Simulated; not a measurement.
# Ba: energies, forces and stress near the listed structure

How do energy, forces, pressure and gap of Ba change under further strains and shifts, swapped elements? Each case is one self-consistent run.

Method: DFT PBE, scalar-relativistic, plane waves, PAW.

1 further run of the same task is left out (set aside as unsound or not needed).

### Step 1. Starting point

The structure is orthorhombic, space group Cmmm (No. 65). Conventional cell: a = 3.910 Å, b = 7.300 Å, c = 5.700 Å, α = 90.00°, β = 90.00°, γ = 90.00°. Ba (site symmetry mmm) is surrounded by 6 Ba at 3.91 to 4.14 Å.

Structure file:

```
Ba
1.0
     1.95500   -3.65000    0.00000
     1.95500    3.65000    0.00000
     0.00000    0.00000    5.70000
Ba
1
Cartesian
  0.0000 0.0000 0.0000
```

The structure comes from the Crystallography Open Database.

### Step 2. Substitution of an element, cell strained: Ba → Sr, first probe

Against the listed cell: Sr takes all sites of Ba, and lengths are scaled by 0.944 as a first guess of the size; strain xx, yy, zz, yz, xz, xy = +0.1, +2.1, +1.1, +0.0, +0.0, +0.0 %.

input.yaml reads:

```yaml
crystal:
  lattice:
    - [1.8485602523, -3.520167293, 0.0]
    - [1.8485602523, 3.520167293, 0.0]
    - [0.0, 0.0, 5.443536586]
  atoms:
    - { symbol: Sr, position: [0.0, 0.0, 0.0] }
basis:
  ecutwfc: 420
kpoints:
  mp_grid: { grid: [6, 6, 4] }
hamiltonian:
  xc: pbe
scf:
  occupations: { method: gaussian, width: 0.1 }
output:
  forces: true
  stress: true
  eigenvalues: true
```

On the command line:

```console
$ dft run input.yaml --threads 1 --pin off --max-ram 1331MiB --backend cpu --events-out ev --progress --plain --runs-dir out
```

Log:

```text
Warning: RAYON_NUM_THREADS=1 ignored (pool sized by the plan → 1); use --threads N
Engine: dft, x86_64-unknown-linux-gnu
Pseudopotentials: kind: paw
Pseudopotential: Sr, paw, valence charge 10, recommended cutoff 420 eV (normal), Sr.paw
Functional definition: PBE
  parameter kappa = 0.804
  parameter beta = 0.06672455060314922
  exchange = pbe_x(kappa = kappa, mu = beta*pi^2/3)
  correlation = pbe_c(beta = beta)
Crystal: 1 atoms, lattice volume = 70.845 Å³
Basis set: ecut = 420 eV, 1367 PW (Γ), exchange–correlation on 54×54×80 points (8 copies of the dense FFT grid, shifted against one another)
Bands: 9, of which v1, the nominal top of the filled ones, is band 5 counted from 1 (4 counted from 0)
Symmetry: 8 space group operations
Space group: Cmmm (ITA 65), of the structure as read, at distance tolerance 4.1e-5 Å
k-points: 39 of 144
Non-local potential: Sr, projectors of the file, l = 0: 3, l = 1: 2, l = 2: 2
PAW form: soft (Blöchl's): semilocal exchange-correlation on the pseudo side does not see the compensation charge
PAW one-centre angular grid: Sr, 110 points (default); XC on 64 Gauss nodes
Initial density: superposition of atomic densities (neutral atoms: chi_scale 0, normalization atom), corrected by the library's trained network
Initial wavefunctions: pseudopotential atomic-orbital guess
Functional: x = pbe(κ = 0.804, μ = 0.2195149727645171), c = pbe(β = 0.06672455060314922)
SCF iter   1: F=—  HF=-3543.612590 eV  |F-HF|=—  |Δ(HF+E_count)|=         —  Δρ=1.83e-3  dr2=8.92e-3  ethr=1.77e-3  ⟨swp⟩=7.6  Hψ=3201  notcnv=0
preconditioner: auto → none  [metal: Δε(μ)=0.069 eV  Ē_g=2.914 eV  σ=0.100 eV  W_gap=0.37  n_scr=8 (ndim 8)  ℏωp=6.2 eV  f_vac=0.000  D(μ)=1.33/eV (n_scr^D=4)  sad-step TF]
SCF iter   2: F=—  HF=-3543.612661 eV  |F-HF|=—  |Δ(HF+E_count)|=   7.14e-5  Δρ=1.17e-3  dr2=4.08e-3  ethr=8.92e-5  ⟨swp⟩=1.4  Hψ=706  notcnv=0
SCF iter   3: F=—  HF=-3543.612388 eV  |F-HF|=—  |Δ(HF+E_count)|=   2.73e-4  Δρ=3.21e-4  dr2=2.18e-4  ethr=4.08e-5  ⟨swp⟩=1.0  Hψ=349  notcnv=0
SCF iter   4: F=—  HF=-3543.612369 eV  |F-HF|=—  |Δ(HF+E_count)|=   1.90e-5  Δρ=1.03e-4  dr2=5.11e-6  ethr=2.18e-6  ⟨swp⟩=2.0  Hψ=420  notcnv=0
SCF iter   5: F=—  HF=-3543.612376 eV  |F-HF|=—  |Δ(HF+E_count)|=   7.40e-6  Δρ=2.37e-5  dr2=8.89e-7  ethr=5.11e-8  ⟨swp⟩=2.5  Hψ=555  notcnv=0
SCF iter   6: F=-3543.612376 eV  HF=-3543.612376 eV  |F-HF|=1.94e-9  |Δ(HF+E_count)|=   1.17e-7  Δρ=6.50e-6  dr2=1.73e-8  ethr=1.00e-9  ⟨swp⟩=5.8  Hψ=2148  notcnv=0
SCF 1 converged in 6 iterations: F = -3543.612376 eV  dr2 = 1.73e-8
SCF converged after 6 iterations
Free energy (F): -3543.612376 eV
Harris-Foulkes:  -3543.612376 eV  (|F-HF|=1.94e-9)
Internal energy: -3543.605089 eV  (E = F + TS)
E sigma→0 (E₀):  -3543.608732 eV
Entropy (-TS):   -0.007288 eV (-7.288 meV/atom)
Fermi energy:    3.304757 eV
--- Per-component energies (eV) ---
  E_band       = -154.622575
  E_kinetic    = 241.638230
  E_local      = -912.373058  (includes V_loc(G=0)·N_el)
  E_nonlocal   = 203.177488
  E_hartree    = 256.305716
  E_xc         = -170.997488
  E_vxc        = -158.962406  (∫ρ·V_xc dr)
  E_paw        = -2694.758337  (= ΣΔE_a)
  E_vpaw       = -40.714527  (= ΣTr[D̂ρ^β])
  E_aug_tail   = -0.000001  (compensation charges beyond the density's cutoff)
  E_ewald      = -466.597638
  E_smearing   = -0.007288  (= −TS)
  E_closure    = 0.000000  (closes the sum)
  Σ components = -3543.612376   (vs F -3543.612376, Δ=0.00e0)
--- Forces (eV/Å), atoms counted from 1 ---
  atom   1  Sr     0.00000000     0.00000000     0.00000000
  max |Σ_I F_I| component: 3.70e-32 eV/Å
--- Stress (GPa, compression-positive) ---
        4.322748       0.000000      -0.000000
        0.000000       1.646950       0.000000
       -0.000000       0.000000      -2.494115
  P = ⅓ Tr σ = 1.1585 GPa (11.585 kbar)
--- Band table (eV; the first three rows and the last of 39) ---
  k-point 0: bands = ["-33.4243", "-15.4807", "-15.2109", "-15.1761", "0.1787", "3.7047", "5.3389", "5.8619", "6.4818"]
  k-point 1: bands = ["-33.4242", "-15.4841", "-15.2108", "-15.1760", "0.4348", "3.2209", "5.3542", "5.8793", "6.4960"]
  k-point 2: bands = ["-33.4242", "-15.4876", "-15.2106", "-15.1759", "0.7927", "2.6498", "5.3696", "5.9414", "6.5103"]
  k-point 38: bands = ["-33.4001", "-15.5266", "-15.4446", "-15.2315", "2.9143", "3.4950", "4.6349", "5.6274", "6.6238"]
```

Run time: 0.95 s. Hardware: 1 thread of an x86-64 CPU, shared host; peak memory 0.35 GiB.

### Step 3. One element swapped, cell strained: Ba → Sr

Changes to input.yaml since step 2:

```diff
@@ -10,3 +10,3 @@
 kpoints:
-  mp_grid: { grid: [6, 6, 4] }
+  mp_grid: { grid: [12, 12, 8] }
 hamiltonian:
@@ -19 +19,2 @@
   eigenvalues: true
+  populations: true
```

On the command line:

```console
$ dft run input.yaml --threads 1 --pin off --max-ram 1331MiB --backend cpu --events-out ev --progress --plain --runs-dir out
```

Log:

```text
Warning: RAYON_NUM_THREADS=1 ignored (pool sized by the plan → 1); use --threads N
[... 8 set-up lines as earlier in the session ...]
Crystal: 1 atoms, lattice volume = 70.845 Å³
Basis set: ecut = 420 eV, 1367 PW (Γ), exchange–correlation on 54×54×80 points (8 copies of the dense FFT grid, shifted against one another)
Bands: 9, of which v1, the nominal top of the filled ones, is band 5 counted from 1 (4 counted from 0)
[... 2 set-up lines as earlier in the session ...]
k-points: 215 of 1152
[... 6 set-up lines as earlier in the session ...]
SCF iter   1: F=—  HF=-3543.617580 eV  |F-HF|=—  |Δ(HF+E_count)|=         —  Δρ=1.67e-3  dr2=7.11e-3  ethr=1.77e-3  ⟨swp⟩=7.6  Hψ=18049  notcnv=0
preconditioner: auto → none  [metal: Δε(μ)=0.029 eV  Ē_g=2.922 eV  σ=0.100 eV  W_gap=0.16  n_scr=8 (ndim 8)  ℏωp=6.2 eV  f_vac=0.000  D(μ)=1.35/eV (n_scr^D=4)  sad-step TF]
SCF iter   2: F=—  HF=-3543.617961 eV  |F-HF|=—  |Δ(HF+E_count)|=   3.82e-4  Δρ=1.13e-3  dr2=3.62e-3  ethr=7.11e-5  ⟨swp⟩=1.7  Hψ=4121  notcnv=0
SCF iter   3: F=—  HF=-3543.617906 eV  |F-HF|=—  |Δ(HF+E_count)|=   5.51e-5  Δρ=3.99e-4  dr2=3.45e-4  ethr=3.62e-5  ⟨swp⟩=1.0  Hψ=1935  notcnv=0
SCF iter   4: F=—  HF=-3543.617882 eV  |F-HF|=—  |Δ(HF+E_count)|=   2.41e-5  Δρ=1.46e-4  dr2=6.75e-6  ethr=3.45e-6  ⟨swp⟩=1.6  Hψ=2088  notcnv=0
SCF iter   5: F=—  HF=-3543.617883 eV  |F-HF|=—  |Δ(HF+E_count)|=   1.03e-6  Δρ=2.72e-5  dr2=9.26e-7  ethr=6.75e-8  ⟨swp⟩=2.6  Hψ=3045  notcnv=0
SCF iter   6: F=-3543.617883 eV  HF=-3543.617883 eV  |F-HF|=3.55e-8  |Δ(HF+E_count)|=   2.23e-7  Δρ=7.79e-6  dr2=6.23e-8  ethr=1.00e-9  ⟨swp⟩=5.5  Hψ=12061  notcnv=0
SCF 1 converged in 6 iterations: F = -3543.617883 eV  dr2 = 6.23e-8
SCF converged after 6 iterations
Free energy (F): -3543.617883 eV
Harris-Foulkes:  -3543.617883 eV  (|F-HF|=3.55e-8)
Internal energy: -3543.611239 eV  (E = F + TS)
E sigma→0 (E₀):  -3543.614561 eV
Entropy (-TS):   -0.006644 eV (-6.644 meV/atom)
Fermi energy:    3.345312 eV
--- Per-component energies (eV) ---
  E_band       = -154.609409
  E_kinetic    = 241.626428
  E_local      = -912.405156  (includes V_loc(G=0)·N_el)
  E_nonlocal   = 203.192185
  E_hartree    = 256.331279
  E_xc         = -170.998201
  E_vxc        = -158.963274  (∫ρ·V_xc dr)
  E_paw        = -2694.760135  (= ΣΔE_a)
  E_vpaw       = -40.716862  (= ΣTr[D̂ρ^β])
  E_aug_tail   = -0.000001  (compensation charges beyond the density's cutoff)
  E_ewald      = -466.597638
  E_smearing   = -0.006644  (= −TS)
  E_closure    = -0.000000  (closes the sum)
  Σ components = -3543.617883   (vs F -3543.617883, Δ=0.00e0)
--- Forces (eV/Å), atoms counted from 1 ---
  atom   1  Sr     0.00000000    -0.00000000     0.00000000
  max |Σ_I F_I| component: 4.30e-31 eV/Å
--- Stress (GPa, compression-positive) ---
        4.187058      -0.000000      -0.000000
       -0.000000       1.441248       0.000000
       -0.000000       0.000000      -2.121702
  P = ⅓ Tr σ = 1.1689 GPa (11.689 kbar)
--- Band table (eV; the first three rows and the last of 215) ---
  k-point 0: bands = ["-33.4222", "-15.4780", "-15.2102", "-15.1729", "0.1797", "3.7016", "5.3401", "5.8648", "6.4840"]
  k-point 1: bands = ["-33.4222", "-15.4790", "-15.2102", "-15.1729", "0.2484", "3.5655", "5.3446", "5.8629", "6.4881"]
  k-point 2: bands = ["-33.4221", "-15.4815", "-15.2101", "-15.1728", "0.4361", "3.2185", "5.3555", "5.8804", "6.4981"]
  k-point 214: bands = ["-33.3980", "-15.5259", "-15.4419", "-15.2283", "2.9169", "3.4964", "4.6371", "5.6228", "6.6241"]
--- Löwdin populations: 1 site ---
  site symbol       q [e]
     0     Sr      9.4456
  spilling = 0.055436 (of n_electrons = 10.000000)
```

It took 5.1 s on 1 thread of an x86-64 CPU, shared host; peak memory 0.46 GiB.

By site:

```csv
atom,Löwdin electrons
Sr1,9.45
```

The Löwdin counts miss 0.55 of the 10 electrons, which the atomic orbitals do not span, so they are no charges.

### Step 4. Variant: symmetry.detect false, dispersion d3bj

Changes to input.yaml since step 3:

```diff
@@ -7,2 +7,3 @@
     - { symbol: Sr, position: [0.0, 0.0, 0.0] }
+  symmetry: { detect: false }
 basis:
@@ -13,2 +14,3 @@
   xc: pbe
+  dispersion: d3bj
 scf:
@@ -17,4 +19,3 @@
   forces: true
+  eigenvalues: true
   stress: true
-  eigenvalues: true
-  populations: true
```

On the command line:

```console
$ dft run input.yaml --threads 1 --pin off --max-ram 1331MiB --backend cpu --events-out ev --progress --plain --runs-dir out
```

Log:

```text
Warning: RAYON_NUM_THREADS=1 ignored (pool sized by the plan → 1); use --threads N
[... 8 set-up lines as earlier in the session ...]
Crystal: 1 atoms, lattice volume = 70.845 Å³
Basis set: ecut = 420 eV, 1367 PW (Γ), exchange–correlation on 54×54×80 points (8 copies of the dense FFT grid, shifted against one another)
Bands: 9, of which v1, the nominal top of the filled ones, is band 5 counted from 1 (4 counted from 0)
Symmetry: 1 space group operations
k-points: 580 of 1152 (time reversal used)
[... 6 set-up lines as earlier in the session ...]
SCF iter   1: F=—  HF=-3543.760723 eV  |F-HF|=—  |Δ(HF+E_count)|=         —  Δρ=1.67e-3  dr2=7.10e-3  ethr=1.77e-3  ⟨swp⟩=7.6  Hψ=49174  notcnv=0
preconditioner: auto → none  [metal: Δε(μ)=0.029 eV  Ē_g=2.922 eV  σ=0.100 eV  W_gap=0.16  n_scr=8 (ndim 8)  ℏωp=6.2 eV  f_vac=0.000  D(μ)=1.35/eV (n_scr^D=4)  sad-step TF]
SCF iter   2: F=—  HF=-3543.761111 eV  |F-HF|=—  |Δ(HF+E_count)|=   3.88e-4  Δρ=1.13e-3  dr2=3.63e-3  ethr=7.10e-5  ⟨swp⟩=1.8  Hψ=11181  notcnv=0
SCF iter   3: F=—  HF=-3543.761052 eV  |F-HF|=—  |Δ(HF+E_count)|=   5.87e-5  Δρ=4.03e-4  dr2=3.42e-4  ethr=3.63e-5  ⟨swp⟩=1.0  Hψ=5221  notcnv=0
SCF iter   4: F=—  HF=-3543.761029 eV  |F-HF|=—  |Δ(HF+E_count)|=   2.30e-5  Δρ=1.50e-4  dr2=7.30e-6  ethr=3.42e-6  ⟨swp⟩=1.6  Hψ=5621  notcnv=0
SCF iter   5: F=—  HF=-3543.761031 eV  |F-HF|=—  |Δ(HF+E_count)|=   1.56e-6  Δρ=2.72e-5  dr2=8.51e-7  ethr=7.30e-8  ⟨swp⟩=2.6  Hψ=8211  notcnv=0
SCF iter   6: F=-3543.761031 eV  HF=-3543.761031 eV  |F-HF|=3.89e-8  |Δ(HF+E_count)|=   2.05e-7  Δρ=8.32e-6  dr2=6.83e-8  ethr=1.00e-9  ⟨swp⟩=7.8  Hψ=31486  notcnv=0
SCF 1 converged in 6 iterations: F = -3543.761031 eV  dr2 = 6.83e-8
SCF converged after 6 iterations
Free energy (F): -3543.761031 eV
Harris-Foulkes:  -3543.761031 eV  (|F-HF|=3.89e-8)
Internal energy: -3543.754387 eV  (E = F + TS)
E sigma→0 (E₀):  -3543.757709 eV
Entropy (-TS):   -0.006644 eV (-6.644 meV/atom)
Fermi energy:    3.345308 eV
--- Per-component energies (eV) ---
  E_band       = -154.609523
  E_kinetic    = 241.626464
  E_local      = -912.405270  (includes V_loc(G=0)·N_el)
  E_nonlocal   = 203.192193
  E_hartree    = 256.331362
  E_xc         = -170.998213
  E_vxc        = -158.963289  (∫ρ·V_xc dr)
  E_paw        = -2694.760137  (= ΣΔE_a)
  E_vpaw       = -40.716868  (= ΣTr[D̂ρ^β])
  E_aug_tail   = -0.000001  (compensation charges beyond the density's cutoff)
  E_ewald      = -466.597638
  E_disp       = -0.143148  (pairwise vdW)
  E_smearing   = -0.006644  (= −TS)
  E_closure    = -0.000000  (closes the sum)
  Σ components = -3543.761031   (vs F -3543.761031, Δ=0.00e0)
--- Forces (eV/Å), atoms counted from 1 ---
  atom   1  Sr     0.00000028     0.00000005    -0.00000405
  max |Σ_I F_I| component: 4.05e-6 eV/Å
--- Stress (GPa, compression-positive) ---
        3.853381       0.000000       0.000000
        0.000000       1.117771       0.000001
        0.000000       0.000001      -2.550469
  P = ⅓ Tr σ = 0.8069 GPa (8.069 kbar)
--- Band table (eV; the first three rows and the last of 580) ---
  k-point 0: bands = ["-33.4222", "-15.4780", "-15.2102", "-15.1729", "0.1797", "3.7016", "5.3401", "5.8648", "6.4840"]
  k-point 1: bands = ["-33.4222", "-15.4790", "-15.2102", "-15.1729", "0.2484", "3.5654", "5.3446", "5.8629", "6.4881"]
  k-point 2: bands = ["-33.4222", "-15.4815", "-15.2101", "-15.1728", "0.4361", "3.2185", "5.3555", "5.8804", "6.4981"]
  k-point 579: bands = ["-33.3980", "-15.5259", "-15.4419", "-15.2283", "2.9169", "3.4964", "4.6371", "5.6228", "6.6241"]
```

It took 16 s on 1 thread of an x86-64 CPU, shared host; peak memory 0.8 GiB.

| run | ending | energy change | pressure (GPa) | gap (eV) | force (eV/Å) | cycles | time |
| --- | --- | --- | --- | --- | --- | --- | --- |
| step 3 | converged | 0 | 1.2 | 0.00 | 0.00 | 6 | 5.1 s |
| variant | converged | -143.1 meV/atom (offset of the dispersion model) | 0.8 | 0.00 | 0.00 | 6 | 16 s |

Changing the use of symmetry and dispersion term moves the energy by -143.1 meV/atom, and the pressure goes from 1.2 to 0.8 GPa. The dispersion term adds attraction between atoms and pulls the pressure down. Cost: 16 s against 5.1 s.

### Step 5. A distortion of lower symmetry

The change: strain xx, yy, zz, yz, xz, xy = +5.3, +2.8, -5.0, +0.0, +0.0, -4.2 %.

input.yaml reads:

```yaml
crystal:
  lattice:
    - [2.2095244, -3.83357885, 0.0]
    - [1.9060634, 3.67104015, 0.0]
    - [0.0, 0.0, 5.416767]
  atoms:
    - { symbol: Ba, position: [0.0, 0.0, 0.0] }
basis:
  ecutwfc: 420
kpoints:
  mp_grid: { grid: [10, 10, 8] }
hamiltonian:
  xc: pbe
scf:
  occupations: { method: gaussian, width: 0.1 }
output:
  forces: true
  stress: true
  eigenvalues: true
  write_density: true
  write_potential: true
  elf: true
  volumetric_format: npy
```

On the command line:

```console
$ dft run input.yaml --threads 1 --pin off --max-ram 1331MiB --backend cpu --events-out ev --progress --plain --runs-dir out
```

Log:

```text
Warning: RAYON_NUM_THREADS=1 ignored (pool sized by the plan → 1); use --threads N
[... 2 set-up lines as earlier in the session ...]
Pseudopotential: Ba, paw, valence charge 10, recommended cutoff 420 eV (normal), Ba.paw
[... 5 set-up lines as earlier in the session ...]
Crystal: 1 atoms, lattice volume = 83.517 Å³
Basis set: ecut = 420 eV, 1631 PW (Γ), exchange–correlation on 60×60×80 points (8 copies of the dense FFT grid, shifted against one another)
Bands: 9, of which v1, the nominal top of the filled ones, is band 5 counted from 1 (4 counted from 0)
Symmetry: 4 space group operations
Space group: P2/m (ITA 10), of the structure as read, at distance tolerance 4.4e-5 Å
k-points: 260 of 800
Non-local potential: Ba, projectors of the file, l = 0: 3, l = 1: 2, l = 2: 2, l = 3: 2
[... 1 set-up line as earlier in the session ...]
PAW one-centre angular grid: Ba, 194 points (default); XC on 64 Gauss nodes
[... 3 set-up lines as earlier in the session ...]
SCF iter   1: F=—  HF=-5949.062515 eV  |F-HF|=—  |Δ(HF+E_count)|=         —  Δρ=1.49e-3  dr2=7.51e-3  ethr=1.77e-3  ⟨swp⟩=7.9  Hψ=23315  notcnv=0
preconditioner: auto → none  [metal: Δε(μ)=0.003 eV  Ē_g=2.229 eV  σ=0.100 eV  W_gap=0.02  n_scr=8 (ndim 8)  ℏωp=5.7 eV  f_vac=0.000  D(μ)=2.87/eV (n_scr^D=22)  sad-step TF]
SCF iter   2: F=—  HF=-5949.062476 eV  |F-HF|=—  |Δ(HF+E_count)|=   3.89e-5  Δρ=9.27e-4  dr2=3.35e-3  ethr=7.51e-5  ⟨swp⟩=1.1  Hψ=4456  notcnv=0
SCF iter   3: F=—  HF=-5949.062207 eV  |F-HF|=—  |Δ(HF+E_count)|=   2.69e-4  Δρ=1.97e-4  dr2=3.98e-5  ethr=3.35e-5  ⟨swp⟩=1.7  Hψ=2522  notcnv=0
SCF iter   4: F=—  HF=-5949.062221 eV  |F-HF|=—  |Δ(HF+E_count)|=   1.46e-5  Δρ=6.28e-5  dr2=8.96e-6  ethr=3.98e-7  ⟨swp⟩=2.8  Hψ=3753  notcnv=0
SCF iter   5: F=—  HF=-5949.062222 eV  |F-HF|=—  |Δ(HF+E_count)|=   1.06e-6  Δρ=1.69e-5  dr2=7.73e-7  ethr=8.96e-8  ⟨swp⟩=2.0  Hψ=2731  notcnv=0
SCF iter   6: F=-5949.062222 eV  HF=-5949.062222 eV  |F-HF|=1.77e-8  |Δ(HF+E_count)|=   9.99e-8  Δρ=4.77e-6  dr2=4.53e-8  ethr=1.00e-9  ⟨swp⟩=10.0  Hψ=20513  notcnv=0
SCF 1 converged in 6 iterations: F = -5949.062222 eV  dr2 = 4.53e-8
SCF converged after 6 iterations
Free energy (F): -5949.062222 eV
Harris-Foulkes:  -5949.062222 eV  (|F-HF|=1.77e-8)
Internal energy: -5949.047628 eV  (E = F + TS)
E sigma→0 (E₀):  -5949.054925 eV
Entropy (-TS):   -0.014594 eV (-14.594 meV/atom)
Fermi energy:    3.861465 eV
--- Per-component energies (eV) ---
  E_band       = -107.300468
  E_kinetic    = 165.985041
  E_local      = -491.864191  (includes V_loc(G=0)·N_el)
  E_nonlocal   = 57.110522
  E_hartree    = 165.047004
  E_xc         = -165.970151
  E_vxc        = -132.863280  (∫ρ·V_xc dr)
  E_paw        = -5225.823721  (= ΣΔE_a)
  E_vpaw       = -35.760331  (= ΣTr[D̂ρ^β])
  E_aug_tail   = -0.000002  (compensation charges beyond the density's cutoff)
  E_ewald      = -453.532131
  E_smearing   = -0.014594  (= −TS)
  E_closure    = 0.000000  (closes the sum)
  Σ components = -5949.062222   (vs F -5949.062222, Δ=0.00e0)
--- Forces (eV/Å), atoms counted from 1 ---
  atom   1  Ba     0.00000000    -0.00000000     0.00000000
  max |Σ_I F_I| component: 9.86e-32 eV/Å
--- Stress (GPa, compression-positive) ---
        1.172266       0.469790       0.000000
        0.469790       0.521545       0.000000
        0.000000       0.000000      -2.137239
  P = ⅓ Tr σ = -0.1478 GPa (-1.478 kbar)
--- Band table (eV; the first three rows and the last of 260) ---
  k-point 0: bands = ["-25.3706", "-10.5838", "-10.2391", "-10.1974", "1.4770", "3.9478", "5.1713", "6.2663", "7.1767"]
  k-point 1: bands = ["-25.3705", "-10.5889", "-10.2389", "-10.1972", "1.5614", "3.9402", "5.1798", "6.2741", "7.0352"]
  k-point 2: bands = ["-25.3702", "-10.6012", "-10.2383", "-10.1967", "1.7880", "3.8934", "5.2006", "6.2927", "6.7461"]
  k-point 259: bands = ["-25.3210", "-10.7860", "-10.5357", "-10.2960", "3.4487", "3.6394", "6.2310", "6.2802", "6.8604"]
```

Run time: 9.3 s. Hardware: 1 thread of an x86-64 CPU, shared host; peak memory 0.54 GiB.

Density in a lattice plane of the grid's cell (edges 4.42 and 5.42 Å, at 0.000 of the third edge), which holds Ba.

Ten even steps from ' ' (0.01 e/Å³) to '@' (1.34 e/Å³):
```
==++%%@@**--..              ..--**@@%%++
@@@@@@%%++::..              ..::++%%@@@@
@@%%##==::..                  ..::==##%%
==----::..                      ..::----
....                                  ..
                                        
                                        
                                        
                                        
                                        
                                        
                                        
                                        
                                        
....                                  ..
==----::..                      ..::----
@@%%##==::..                  ..::==##%%
@@@@@@%%++::..              ..::++%%@@@@
==++%%@@**--..              ..--**@@%%++
..--##@@##==..              ..==##@@##--
```
Columns run along the first of these edges and rows up along the second, over one cell in 20 and 20 even steps from the bottom left corner. Atoms in the plane (fractional): Ba at (0.00, 0.00).

ELF in the same plane.

Values, 12 rows by 10 columns:
```
0.35 0.73 0.83 0.35 0.15 0.28 0.15 0.35 0.83 0.73
0.88 0.86 0.60 0.15 0.16 0.32 0.16 0.15 0.60 0.86
0.53 0.38 0.12 0.07 0.21 0.37 0.21 0.07 0.12 0.38
0.04 0.03 0.04 0.12 0.31 0.40 0.31 0.12 0.04 0.03
0.04 0.05 0.12 0.25 0.37 0.40 0.37 0.25 0.12 0.05
0.10 0.13 0.22 0.32 0.38 0.40 0.38 0.32 0.22 0.13
0.04 0.05 0.12 0.25 0.37 0.40 0.37 0.25 0.12 0.05
0.04 0.03 0.04 0.12 0.31 0.40 0.31 0.12 0.04 0.03
0.53 0.38 0.12 0.07 0.21 0.37 0.21 0.07 0.12 0.38
0.88 0.86 0.60 0.15 0.16 0.32 0.16 0.15 0.60 0.86
0.35 0.73 0.83 0.35 0.15 0.28 0.15 0.35 0.83 0.73
0.04 0.32 0.86 0.46 0.15 0.27 0.15 0.46 0.86 0.32
```
Columns run along the first of these edges and rows up along the second, over one cell in 10 and 12 even steps from the bottom left corner. Atoms in the plane (fractional): Ba at (0.00, 0.00).

Both are smooth fields of the valence electrons: close to the nuclei they are not physical.

Outside the cores ELF peaks at 0.48 between the atoms, 2.6 Å from Ba.

(Part 1 of 2 ends here.)
